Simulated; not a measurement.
# LiGa2AuS4: one candidate of a structure search, part 3 of 4

Aim: relax a trial structure of LiGa2AuS4 and see where it ends.

DFT PBE, scalar-relativistic, plane waves, PAW.

## Step 5: Spin check on a coarse mesh

Contents of input.yaml:

```yaml
crystal:
  lattice:
    - [4.5621734361, 0.0, 0.0]
    - [0.0, 4.5621734361, 0.0]
    - [0.0, 0.0, 9.6141037012]
  atoms:
    - { symbol: Li, position: [0.0, 0.0, 0.0] }
    - { symbol: Ga, position: [0.5, 0.5, 0.8463170919] }
    - { symbol: Ga, position: [0.5, 0.5, 0.1536829081] }
    - { symbol: S, position: [0.0, 0.5, 0.0] }
    - { symbol: S, position: [0.5, 0.0, 0.0] }
    - { symbol: S, position: [0.0, 0.0, 0.7284496602] }
    - { symbol: S, position: [0.0, 0.0, 0.2715503398] }
    - { symbol: Au, position: [0.0, 0.0, 0.5], spin: 1.0 }
basis:
  ecutwfc: 420
kpoints:
  mp_grid: { grid: [4, 4, 2] }
hamiltonian:
  xc: pbe
scf:
  occupations: { method: gaussian, width: 0.1 }
  lower_state_search: "off"
output:
  forces: true
  stress: true
  eigenvalues: true
  populations: true
magnetization:
  spin_polarized: true
```

Command:

```console
$ dft run input.yaml --threads 1 --pin off --max-ram 2560MiB --backend cpu --events-out ev --progress --plain --runs-dir out
```

The log of the run, shortened:

```text
[...]
SCF converged after 23 iterations
Magnetization: -0.0001 μB (35.9999 up, 36.0001 down)
Absolute magnetization: 0.0001 μB (∫|ρ↑−ρ↓|, with the PAW one-centre terms)
Spin contamination: 0.0000 ħ² per cell (⟨S²⟩ above its minimum at these occupations)
[...]
Free energy (F): -24527.702826 eV
[...]
E sigma→0 (E₀):  -24527.684132 eV
Entropy (-TS):   -0.037387 eV (-4.673 meV/atom)
Fermi energy:    4.109651 eV
[...]
  P = ⅓ Tr σ = 0.1278 GPa (1.278 kbar)
--- Band table (eV; the first three rows and the last of 24) ---
[...]
--- Löwdin populations: 8 sites ---
  site symbol       q [e]    m [muB]
     0     Li      2.3377     0.0000
     1     Ga     12.8307     0.0000
     2     Ga     12.8307     0.0000
     3      S      6.2746    -0.0000
     4      S      6.2746    -0.0000
     5      S      6.3150    -0.0000
     6      S      6.3150    -0.0000
     7     Au     18.4847    -0.0000
  spilling = 0.004682 (of n_electrons = 72.000000)
```

It took 61 s on 1 thread of Arm Neoverse N1, shared host; peak memory 0.55 GiB.

Site by site:

| atom | Löwdin electrons |
| --- | --- |
| Li1 | 2.34 |
| Ga2 | 12.83 |
| Ga3 | 12.83 |
| S4 | 6.27 |
| S5 | 6.27 |
| S6 | 6.31 |
| S7 | 6.31 |
| Au8 | 18.48 |

The Löwdin counts miss 0.34 of the 72 electrons, which the atomic orbitals do not span, so they are no charges.

The same cell is solved with trial moments on Au. The largest site moment that stays is 0.00 μB and the cell's total 0.00 μB. The workflow keeps spin only above 0.25 μB on a site, so the next run goes without spin.

[end of part 3 of 4]
